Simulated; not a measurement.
# GeCP (quartet): one geometry, many settings

What do other methods and options give for GeCP (quartet) at this geometry, and how long do they take?

Computed with an electronic-structure code, Gaussian basis. Level: the settings change from run to run.

20 further runs of the same task are left out: 11 that didn't finish, 9 set aside as unsound or not needed. Runs told in other sessions of the task aren't counted.

## Step 1: The system

The geometry is a PBE0/def2-TZVP stationary point (not a proven minimum) of the parent state, kept for this charge and spin. No spin-orbit coupling is included. The filled d shell of Ge may be among the frozen orbitals whatever the setting's name suggests.

3 atoms, charge 0, spin multiplicity 4.

Atoms are counted from 1 here; the program's logs count them from 0.

Bond lengths: Ge1–C2 1.858 Å, C2–P3 1.573 Å. Angles: Ge1–C2–P3 180.0°.

Geometry (Å):

```
Ge    0.0000    0.0000    1.7629
C     0.0000    0.0000   -0.0947
P     0.0000    0.0000   -1.6682
```

## Step 2: CCSD on ROHF/cc-pVDZ

The input, in.yaml:

```yaml
crystal:
  periodic: [false, false, false]
  atoms:
    - {symbol: Ge, position_ang: [0.000000, 0.000000, 1.762900]}
    - {symbol: C, position_ang: [0.000000, 0.000000, -0.094700]}
    - {symbol: P, position_ang: [0.000000, 0.000000, -1.668200]}
basis:
  gaussian: {orbitals: cc-pVDZ}
magnetization: {spin_polarized: false, initial_magnetization: 3}
correlation: {method: ccsd, electrons: valence}
scf: {lower_state_search: off}
output: {forces: true}
```

Started as:

```bash
$ dft run in.yaml --threads 1 --pin off --events-out ev --progress --plain --max-ram 2393MiB
```

What it wrote:

```text
Functional definition: HF
  name "HF"
  cite "Fock, Z. Phys. 61, 126 (1930) doi:10.1007/BF01340294"
  parent pbe
  exchange = exact_x
  correlation = 0
these checks for a lower state are left out or cut short: starts, cluster_reference, orbital_swaps, neighbouring_geometries, increment
654 factors; integrals over basis functions are off by at most 1.2e-3 eV
mean field evaluation 1: about -66768.2473 eV, gradient 1.6e1 eV
mean field evaluation 2: about -66768.2536 eV, gradient 1.6e1 eV
mean field evaluation 4: about -66769.8935 eV, gradient 4.6e0 eV
mean field evaluation 8: about -66771.0674 eV, gradient 9.3e-1 eV
mean field evaluation 16: about -66771.1087 eV, gradient 4.0e-6 eV
mean field -66771.10866154 eV, -2453.7929842287 hartree, gradient 4.0e-6 eV, S^2 3.750000; 0 other end points of the search recorded, 0 dependent functions left out
15 core orbitals not correlated: weight in the atoms' cores, before any rotation towards them, 1.000 or more for the frozen orbitals, at most 0.000 for the correlated occupied ones
reference -66771.10866154 eV, -2453.7929842287 hartree; 13, 10 occupied and 31, 34 virtual orbitals, 654 factors
second order -8.29309857 eV of doubles, -0.05715384 eV of singles
cycle   1  -8.23407916 eV  change    1.2e-1 eV  update   1.2e-1
cycle   2  -8.65815541 eV  change   -4.2e-1 eV  update   5.0e-2
cycle   3  -8.81034566 eV  change   -1.5e-1 eV  update   3.4e-2
cycle   4  -8.85252413 eV  change   -4.2e-2 eV  update   1.9e-2
cycle   5  -8.87009128 eV  change   -1.8e-2 eV  update   1.1e-2
cycle   6  -8.86999060 eV  change    1.0e-4 eV  update   5.0e-3
cycle   7  -8.87424462 eV  change   -4.3e-3 eV  update   1.8e-3
cycle   8  -8.87383489 eV  change    4.1e-4 eV  update   6.6e-4
cycle   9  -8.87355008 eV  change    2.8e-4 eV  update   2.9e-4
cycle  10  -8.87369758 eV  change   -1.5e-4 eV  update   1.2e-4
cycle  11  -8.87373271 eV  change   -3.5e-5 eV  update   5.1e-5
cycle  12  -8.87371910 eV  change    1.4e-5 eV  update   2.4e-5
cycle  13  -8.87373527 eV  change   -1.6e-5 eV  update   1.1e-5
cycle  14  -8.87372909 eV  change    6.2e-6 eV  update   5.6e-6
cycle  15  -8.87373143 eV  change   -2.3e-6 eV  update   2.4e-6
cycle  16  -8.87373326 eV  change   -1.8e-6 eV  update   1.0e-6
the calculation of the forces begins
Total energy: -66779.98239480 eV, -2454.1190879111 hartree
Atom 0 at     0.000000     0.000000     1.762900 Å, force    -0.000000    -0.000000    -0.002910 eV/Å
Atom 1 at     0.000000     0.000000    -0.094700 Å, force    -0.000000     0.000000     0.964819 eV/Å
Atom 2 at     0.000000     0.000000    -1.668200 Å, force     0.000000    -0.000000    -0.961909 eV/Å
Dipole moment:    -0.000000     0.000000     0.190471 e Å
Checks for a lower state left out: starts, cluster_reference, orbital_swaps, neighbouring_geometries, increment
```

It took 10 s on 1 thread of Arm Neoverse V1, shared host.

From the report: correlation -8.8737 eV; T1 0.037; largest double amplitude 0.08.

## Step 3: MP2 on UHF/6-31G

The input, in.yaml:

```yaml
crystal:
  periodic: [false, false, false]
  atoms:
    - {symbol: Ge, position_ang: [0.000000, 0.000000, 1.762900]}
    - {symbol: C, position_ang: [0.000000, 0.000000, -0.094700]}
    - {symbol: P, position_ang: [0.000000, 0.000000, -1.668200]}
basis:
  gaussian: {orbitals: 6-31G, point_charges: [{charge: 0.50, position_ang: [4.662, -0.987, 0.542]}]}
magnetization: {spin_polarized: true, initial_magnetization: 3}
correlation: {method: mp2, electrons: outside_noble_gas}
accuracy: high
output: {forces: true}
```

The command is unchanged.

What it wrote:

```text
Functional definition: HF
  name "HF"
  cite "Fock, Z. Phys. 61, 126 (1930) doi:10.1007/BF01340294"
  parent pbe
  exchange = exact_x
  correlation = 0
909 factors; integrals over basis functions are off by at most 4.7e-9 eV
mean field evaluation 1: about -66758.2077 eV, gradient 1.2e1 eV
mean field evaluation 2: about -66758.3595 eV, gradient 1.2e1 eV
mean field evaluation 4: about -66760.2413 eV, gradient 3.5e0 eV
mean field evaluation 8: about -66761.7961 eV, gradient 1.4e0 eV
mean field evaluation 16: about -66761.9105 eV, gradient 7.0e-7 eV
mean field evaluation 32: about -66761.9050 eV, gradient 4.2e-1 eV
mean field evaluation 64: about -66761.1171 eV, gradient 9.6e-2 eV
mean field evaluation 96: about -66758.7722 eV, gradient 9.7e0 eV
mean field evaluation 128: about -66761.4953 eV, gradient 2.0e0 eV
mean field -66761.91048799 eV, -2453.4549575854 hartree, gradient 2.2e-8 eV, S^2 4.375647; 8 other end points of the search recorded, 0 dependent functions left out
20 core orbitals not correlated: weight in the atoms' cores, before any rotation towards them, 0.997 or more for the frozen orbitals, at most 0.001 for the correlated occupied ones
reference -66761.91048799 eV, -2453.4549575854 hartree; 8, 5 occupied and 23, 26 virtual orbitals, 909 factors
second order -3.63534722 eV of doubles, -0.00000000 eV of singles
the calculation of the forces begins
Total energy: -66765.54583521 eV, -2453.5885541316 hartree
Atom 0 at     0.000000     0.000000     1.762900 Å, force    -0.068844     0.014575    -0.571189 eV/Å
Atom 1 at     0.000000     0.000000    -0.094700 Å, force     0.144463    -0.030585     1.402657 eV/Å
Atom 2 at     0.000000     0.000000    -1.668200 Å, force    -0.047808     0.010122    -0.816374 eV/Å
Dipole moment:    -0.080208     0.016981     0.337848 e Å
```

Run time: 7 s. Hardware: 1 thread of Arm Neoverse V1, shared host.

From the report: ⟨S²⟩ of the determinant 4.376 (pure quartet: 3.75). The determinant of MP2 (⟨S²⟩ 4.38) is far from a pure spin state, so its energy mixes those of several spin states; that is harmless only where they are near-degenerate.

## Step 4: NEVPT2(3,4)/cc-pVDZ

The input, in.yaml:

```yaml
crystal:
  periodic: [false, false, false]
  atoms:
    - {symbol: Ge, position_ang: [0.000000, 0.000000, 1.762900]}
    - {symbol: C, position_ang: [0.000000, 0.000000, -0.094700]}
    - {symbol: P, position_ang: [0.000000, 0.000000, -1.668200]}
basis:
  gaussian: {orbitals: cc-pVDZ}
magnetization: {spin_polarized: false, initial_magnetization: 3}
correlation: {method: sc_nevpt2, electrons: outside_noble_gas, active_space: {window: {electrons: 3, orbitals: 4}}}
```

The command is unchanged.

What it wrote:

```text
Functional definition: HF
  name "HF"
  cite "Fock, Z. Phys. 61, 126 (1930) doi:10.1007/BF01340294"
  parent pbe
  exchange = exact_x
  correlation = 0
654 factors; integrals over basis functions are off by at most 1.2e-3 eV
mean field evaluation 1: about -66768.2473 eV, gradient 1.6e1 eV
mean field evaluation 2: about -66768.2536 eV, gradient 1.6e1 eV
mean field evaluation 4: about -66769.8935 eV, gradient 4.6e0 eV
mean field evaluation 8: about -66771.0674 eV, gradient 9.3e-1 eV
mean field evaluation 16: about -66767.1495 eV, gradient 2.2e1 eV
mean field evaluation 32: about -66770.8726 eV, gradient 2.7e-2 eV
mean field evaluation 64: about -66768.2473 eV, gradient 1.6e1 eV
mean field -66771.10866154 eV, -2453.7929842287 hartree, gradient 4.0e-6 eV, S^2 3.750000; 5 other end points of the search recorded, 0 dependent functions left out
reference -66771.10866154 eV, -2453.7929842287 hartree; 28, 25 occupied and 31, 34 virtual orbitals, 654 factors
state -66771.10866154 eV, -2453.7929842287 hartree
state -66771.10866154 eV, -2453.7929842287 hartree; corrected -66778.80147164 eV, -2454.0756897853 hartree
state -66770.87270492 eV, -2453.7843129828 hartree
state -66770.87270492 eV, -2453.7843129828 hartree; corrected -66778.12346983 eV, -2454.0507736785 hartree
state -66771.10866154 eV, -2453.7929842287 hartree; corrected -66778.80147164 eV, -2454.0756897853 hartree
WARN: 1 active orbitals are nearly empty or full. The corrections depend on them more than the energy does, and are more stable in an active space without them
Total energy: -66778.80147164 eV, -2454.0756897853 hartree
```

Wall time 15 s (1 thread of Arm Neoverse V1, shared host).

From the report: 2 determinants; active occupations 1.00, 1.00, 1.00, 0.00. The report marks this result as in doubt.

## Step 5: CCSD(T) on ROHF/6-31G*

The input, in.yaml:

```yaml
crystal:
  periodic: [false, false, false]
  atoms:
    - {symbol: Ge, position_ang: [0.000000, 0.000000, 1.762900]}
    - {symbol: C, position_ang: [0.000000, 0.000000, -0.094700]}
    - {symbol: P, position_ang: [0.000000, 0.000000, -1.668200]}
basis:
  gaussian: {orbitals: "6-31G*"}
magnetization: {spin_polarized: false, initial_magnetization: 3}
correlation: {method: ccsd_t, electrons: outside_noble_gas}
```

Same command.

What it wrote:

```text
Functional definition: HF
  name "HF"
  cite "Fock, Z. Phys. 61, 126 (1930) doi:10.1007/BF01340294"
  parent pbe
  exchange = exact_x
  correlation = 0
621 factors; integrals over basis functions are off by at most 5.5e-4 eV
mean field evaluation 1: about -66760.9364 eV, gradient 1.5e1 eV
mean field evaluation 2: about -66760.9618 eV, gradient 1.5e1 eV
mean field evaluation 4: about -66762.4632 eV, gradient 4.6e0 eV
mean field evaluation 8: about -66763.5984 eV, gradient 8.8e-1 eV
mean field evaluation 16: about -66763.6373 eV, gradient 2.1e-3 eV
mean field evaluation 32: about -66760.7936 eV, gradient 1.1e1 eV
mean field evaluation 64: about -66763.4157 eV, gradient 2.1e-1 eV
mean field evaluation 96: about -66763.4116 eV, gradient 2.4e-1 eV
mean field evaluation 128: about -66763.4167 eV, gradient 5.5e-3 eV
mean field evaluation 160: about -66762.1360 eV, gradient 2.7e-2 eV
mean field evaluation 192: about -66760.1705 eV, gradient 4.2e0 eV
mean field evaluation 224: about -66759.5303 eV, gradient 1.2e0 eV
mean field evaluation 256: about -66761.2780 eV, gradient 1.4e1 eV
mean field evaluation 288: about -66763.4166 eV, gradient 2.9e-2 eV
mean field evaluation 320: about -66759.3203 eV, gradient 3.8e0 eV
mean field evaluation 352: about -66759.5341 eV, gradient 5.7e-2 eV
mean field evaluation 384: about -66762.1360 eV, gradient 1.8e-3 eV
mean field evaluation 416: about -66761.4922 eV, gradient 2.5e0 eV
mean field evaluation 448: about -66760.3737 eV, gradient 4.0e-3 eV
mean field evaluation 480: about -66760.3737 eV, gradient 4.7e-4 eV
mean field -66763.63733200 eV, -2453.5184179324 hartree, gradient 5.3e-6 eV, S^2 3.750000; 10 other end points of the search recorded, 0 dependent functions left out
mean field evaluation 512: about -66764.2781 eV, gradient 4.6e-1 eV
mean field evaluation 544: about -66760.2769 eV, gradient 1.4e0 eV
mean field evaluation 576: about -66763.8417 eV, gradient 2.2e-6 eV
mean field evaluation 608: about -66761.6360 eV, gradient 4.6e0 eV
determinant -66763.63733200 eV, -2453.5184179324 hartree, with singles and doubles -66771.89306580 eV, -2453.8218105535 hartree
determinant -66763.41666033 eV, -2453.5103083979 hartree, with singles and doubles -66771.41590472 eV, -2453.8042752072 hartree
determinant -66762.13602913 eV, -2453.4632460696 hartree, with singles and doubles -66769.76157754 eV, -2453.7434798048 hartree
determinant -66761.19595983 eV, -2453.4286991597 hartree, with singles and doubles -66768.83568374 eV, -2453.7094538352 hartree
determinant -66760.37370973 eV, -2453.3984820259 hartree, with singles and doubles -66768.68398440 eV, -2453.7038789872 hartree
determinant -66760.32506381 eV, -2453.3966943214 hartree, with singles and doubles -66768.57902401 eV, -2453.7000217639 hartree
determinant -66760.27375851 eV, -2453.3948088866 hartree, with singles and doubles -66768.60365579 eV, -2453.7009269654 hartree
determinant -66763.63733200 eV, -2453.5184179324 hartree, with singles and doubles -66771.89712794 eV, -2453.8219598345 hartree
determinant -66763.41666033 eV, -2453.5103083979 hartree, with singles and doubles -66771.41602963 eV, -2453.8042797975 hartree
unrestricted determinant -66764.28873139 eV, -2453.5423564184 hartree, S^2 4.3638
20 core orbitals not correlated: weight in the atoms' cores, before any rotation towards them, 0.999 or more for the frozen orbitals, at most 0.001 for the correlated occupied ones
reference -66763.63733200 eV, -2453.5184179324 hartree; 8, 5 occupied and 41, 44 virtual orbitals, 621 factors
second order -7.70069089 eV of doubles, -0.04084331 eV of singles
cycle   1  -8.25979871 eV  change   -2.8e-6 eV  update   3.0e-6
perturbative correction -0.52251517 eV, -0.0192020782 hartree
Total energy: -66772.41964588 eV, -2453.8411620145 hartree
```

It took 25 s on 1 thread of Arm Neoverse V1, shared host.

From the report: correlation -8.7823 eV; T1 0.048; largest double amplitude 0.08.

## Step 6: BCCD(T) on UHF/cc-pVDZ

The input, in.yaml:

```yaml
crystal:
  periodic: [false, false, false]
  atoms:
    - {symbol: Ge, position_ang: [0.000000, 0.000000, 1.762900]}
    - {symbol: C, position_ang: [0.000000, 0.000000, -0.094700]}
    - {symbol: P, position_ang: [0.000000, 0.000000, -1.668200]}
basis:
  gaussian: {orbitals: cc-pVDZ}
magnetization: {spin_polarized: true, initial_magnetization: 3}
correlation: {method: bccd_t, electrons: outside_noble_gas, diis_vectors: 12}
accuracy: high
output: {forces: true}
```

The command is unchanged.

What it wrote:

```text
Functional definition: HF
  name "HF"
  cite "Fock, Z. Phys. 61, 126 (1930) doi:10.1007/BF01340294"
  parent pbe
  exchange = exact_x
  correlation = 0
1146 factors; integrals over basis functions are off by at most 4.4e-9 eV
mean field evaluation 1: about -66767.6881 eV, gradient 1.5e1 eV
mean field evaluation 2: about -66767.7016 eV, gradient 1.5e1 eV
mean field evaluation 4: about -66770.0618 eV, gradient 3.6e0 eV
mean field evaluation 8: about -66771.6721 eV, gradient 9.8e-1 eV
mean field evaluation 16: about -66771.7141 eV, gradient 1.3e-5 eV
mean field evaluation 32: about -66771.7141 eV, gradient 2.9e-6 eV
mean field evaluation 64: about -66771.3042 eV, gradient 1.4e-6 eV
mean field evaluation 96: about -66768.9516 eV, gradient 7.0e-1 eV
mean field evaluation 128: about -66771.3042 eV, gradient 4.1e-3 eV
mean field evaluation 160: about -66770.7633 eV, gradient 3.3e0 eV
mean field evaluation 192: about -66771.1434 eV, gradient 9.1e-1 eV
mean field evaluation 224: about -66771.2062 eV, gradient 8.7e-1 eV
mean field evaluation 256: about -66768.0790 eV, gradient 7.9e0 eV
mean field evaluation 288: about -66768.0446 eV, gradient 9.4e-2 eV
mean field evaluation 320: about -66771.1803 eV, gradient 9.5e-1 eV
mean field evaluation 352: about -66768.1721 eV, gradient 3.4e-1 eV
mean field evaluation 384: about -66769.0125 eV, gradient 6.1e0 eV
mean field evaluation 416: about -66767.6437 eV, gradient 5.0e0 eV
mean field evaluation 448: about -66769.8872 eV, gradient 5.5e-1 eV
mean field evaluation 480: about -66768.8573 eV, gradient 3.2e0 eV
mean field evaluation 512: about -66771.3042 eV, gradient 5.2e-4 eV
mean field evaluation 544: about -66771.3042 eV, gradient 2.7e-3 eV
mean field -66771.71405187 eV, -2453.8152319130 hartree, gradient 6.8e-8 eV, S^2 4.338806; 7 other end points of the search recorded, 0 dependent functions left out
determinant -66771.71405187 eV, -2453.8152319130 hartree, with singles and doubles -66779.53501829 eV, -2454.1026471277 hartree
determinant -66771.30423415 eV, -2453.8001713893 hartree, with singles and doubles -66779.03063424 eV, -2454.0841113557 hartree
determinant -66769.95825392 eV, -2453.7507075283 hartree, with singles and doubles -66777.34842579 eV, -2454.0222913352 hartree
determinant -66771.71405187 eV, -2453.8152319130 hartree, with singles and doubles -66779.54509923 eV, -2454.1030175952 hartree
determinant -66771.30423415 eV, -2453.8001713893 hartree, with singles and doubles -66779.03178317 eV, -2454.0841535779 hartree
20 core orbitals not correlated: weight in the atoms' cores, before any rotation towards them, 0.999 or more for the frozen orbitals, at most 0.000 for the correlated occupied ones
reference -66771.71405187 eV, -2453.8152319130 hartree; 8, 5 occupied and 31, 34 virtual orbitals, 1146 factors
second order -6.48727685 eV of doubles, -0.00000000 eV of singles
cycle   1  -7.76843564 eV  change    6.3e-2 eV  update   4.8e-2
cycle   2  -7.82396037 eV  change   -5.6e-2 eV  update   1.6e-2
cycle   3  -7.79917664 eV  change    2.5e-2 eV  update   1.3e-2
cycle   4  -7.79016500 eV  change    9.0e-3 eV  update   8.3e-3
cycle   5  -7.79003930 eV  change    1.3e-4 eV  update   4.9e-3
cycle   6  -7.79008833 eV  change   -4.9e-5 eV  update   2.3e-3
cycle   7  -7.78999006 eV  change    9.8e-5 eV  update   1.2e-3
cycle   8  -7.79024504 eV  change   -2.5e-4 eV  update   7.0e-4
cycle   9  -7.78992892 eV  change    3.2e-4 eV  update   4.5e-4
cycle  10  -7.78985846 eV  change    7.0e-5 eV  update   2.7e-4
cycle  11  -7.78978111 eV  change    7.7e-5 eV  update   1.5e-4
cycle  12  -7.78968073 eV  change    1.0e-4 eV  update   7.9e-5
cycle  13  -7.78969202 eV  change   -1.1e-5 eV  update   3.7e-5
cycle  14  -7.78971140 eV  change   -1.9e-5 eV  update   1.5e-5
cycle  15  -7.78971494 eV  change   -3.5e-6 eV  update   5.8e-6
cycle  16  -7.78971837 eV  change   -3.4e-6 eV  update   2.6e-6
cycle  17  -7.78971843 eV  change   -6.2e-8 eV  update   1.3e-6
cycle  18  -7.78971934 eV  change   -9.1e-7 eV  update   7.5e-7
cycle  19  -7.78971933 eV  change    1.4e-9 eV  update   3.2e-7
cycle  20  -7.78971914 eV  change    2.0e-7 eV  update   1.5e-7
cycle  21  -7.78971932 eV  change   -1.9e-7 eV  update   8.5e-8
cycle  22  -7.78971892 eV  change    4.1e-7 eV  update   1.4e-7
cycle  23  -7.78971892 eV  change   -6.0e-9 eV  update   6.4e-8
cycle  24  -7.78971886 eV  change    6.3e-8 eV  update   3.5e-8
cycle  25  -7.78971887 eV  change   -6.7e-9 eV  update   1.7e-8
cycle  26  -7.78971887 eV  change   -4.5e-9 eV  update   8.2e-9
cycle  27  -7.78971888 eV  change   -5.1e-9 eV  update   4.2e-9
cycle  28  -7.78971888 eV  change   -3.4e-9 eV  update   2.0e-9
cycle  29  -7.78971888 eV  change   -2.0e-9 eV  update  8.7e-10
cycle  30  -7.78971888 eV  change  -1.9e-10 eV  update  3.2e-10
perturbative correction -0.54697975 eV, -0.0201011350 hartree
the calculation of the forces begins
Total energy: -66780.05075050 eV, -2454.1215999368 hartree
Atom 0 at     0.000000     0.000000     1.762900 Å, force     0.000000     0.000000     0.251850 eV/Å
Atom 1 at     0.000000     0.000000    -0.094700 Å, force    -0.000000    -0.000000     1.474113 eV/Å
Atom 2 at     0.000000     0.000000    -1.668200 Å, force     0.000000     0.000000    -1.725964 eV/Å
Dipole moment:    -0.000000    -0.000000     0.185515 e Å
```

It took 49 s on 1 thread of Arm Neoverse V1, shared host; peak memory 0.37 GiB.

From the report: ⟨S²⟩ of the determinant 4.339 (pure quartet: 3.75); correlation -8.3367 eV; largest double amplitude 0.07. 

## Step 7: All runs side by side

 † marks a result that the program doubts.

```
                                   level         correlated  functions  energy (eV)  time
                    CCSD on ROHF/cc-pVDZ            valence         59  -66779.9824  10 s
MP2 on UHF/6-31G (beside a point charge)  outside noble gas         51  -66765.5458   7 s
                   NEVPT2(3,4)/cc-pVDZ †  outside noble gas         59  -66778.8015  15 s
                  CCSD(T) on ROHF/6-31G*  outside noble gas         69  -66772.4196  25 s
                  BCCD(T) on UHF/cc-pVDZ  outside noble gas         59  -66780.0508  49 s
```

## Step 8: Summary of results

| quantity | value |
| --- | --- |
| runs | 5 |
| quickest | MP2 on UHF/6-31G (beside a point charge), 7 s |
| slowest | BCCD(T) on UHF/cc-pVDZ, 49 s |

**Reading.** Total energies in different bases, with other cores or another treatment of relativity can't be set against each other. «valence» and «outside noble gas» are the program's key words; the logs give how many orbitals each freezes, and for Ga to Kr the 3d shell needn't follow the word's plain sense. BCCD(T) on UHF/cc-pVDZ took 7 times as long as MP2 on UHF/6-31G (beside a point charge); the jobs differ in more than the method.
